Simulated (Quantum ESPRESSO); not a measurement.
A run of Quantum ESPRESSO 7.5:

run.py

```python
import numpy as np
from ase.calculators.espresso import Espresso, EspressoProfile
from ase.io import read

atoms = read('IrRu.cif')

input_data = {
    'control': {'calculation': 'scf', 'prefix': 'pwscf', 'outdir': './tmp', 'tprnfor': True, 'tstress': True, 'disk_io': 'nowf'},
    'system': {'ecutwfc': 60.0, 'ecutrho': 440.0, 'nbnd': 23, 'occupations': 'smearing', 'smearing': 'fd', 'degauss': 0.00367493},
    'electrons': {'conv_thr': 4e-10, 'electron_maxstep': 120, 'mixing_beta': 0.5},
}
pseudopotentials = {'Ir': 'Ir_pbe_v1.2.uspp.F.UPF', 'Ru': 'Ru_ONCV_PBE-1.0.oncvpsp.upf'}
profile = EspressoProfile(command='pw.x', pseudo_dir='pseudo')
dft = Espresso(profile=profile, input_data=input_data, pseudopotentials=pseudopotentials, kpts=(11, 11, 6), koffset=(0, 0, 0))
atoms.calc = dft

print(f'energy {atoms.get_potential_energy():.8f} eV')
print('forces (eV/A)')
print(np.round(atoms.get_forces(), 6))
print('stress (eV/A^3, Voigt)')
print(np.round(atoms.get_stress(), 8))
print(f'Fermi level {dft.get_fermi_level():.4f} eV')
```

The input IrRu.cif:

```cif
data_IrRu
_cell_length_a 2.72491108
_cell_length_b 2.72491108
_cell_length_c 4.33069764
_cell_angle_alpha 90.00000000
_cell_angle_beta 90.00000000
_cell_angle_gamma 120.00000000
_space_group_name_H-M_alt 'P1'
_space_group_name_Hall 'P 1'
_space_group_IT_number 1
loop_
_space_group_symop_operation_xyz
'x,y,z'
loop_
_atom_site_label
_atom_site_type_symbol
_atom_site_symmetry_multiplicity
_atom_site_Wyckoff_symbol
_atom_site_fract_x
_atom_site_fract_y
_atom_site_fract_z
_atom_site_occupancy
Ir1 Ir 1 a 0.0000000000 0.0000000000 0.5000000000 1
Ru1 Ru 1 a 0.6666666667 0.3333333333 0.0000000000 1
```

Potentials or basis: SSSP 1.3 efficiency PBE.

Run with:

```sh
$ OMP_NUM_THREADS=1 python run.py
```

Hardware: 1 thread of Arm Neoverse V1, on a shared host.

**Question.** Estimate the wall time of this run.

**Answer.** Run time: 40 s on 1 thread of Arm Neoverse V1, on a shared host, peak memory 0.19 GiB. Counts: scf iterations 12, k pools 1, bands 23, k points 64, g dense 29191.
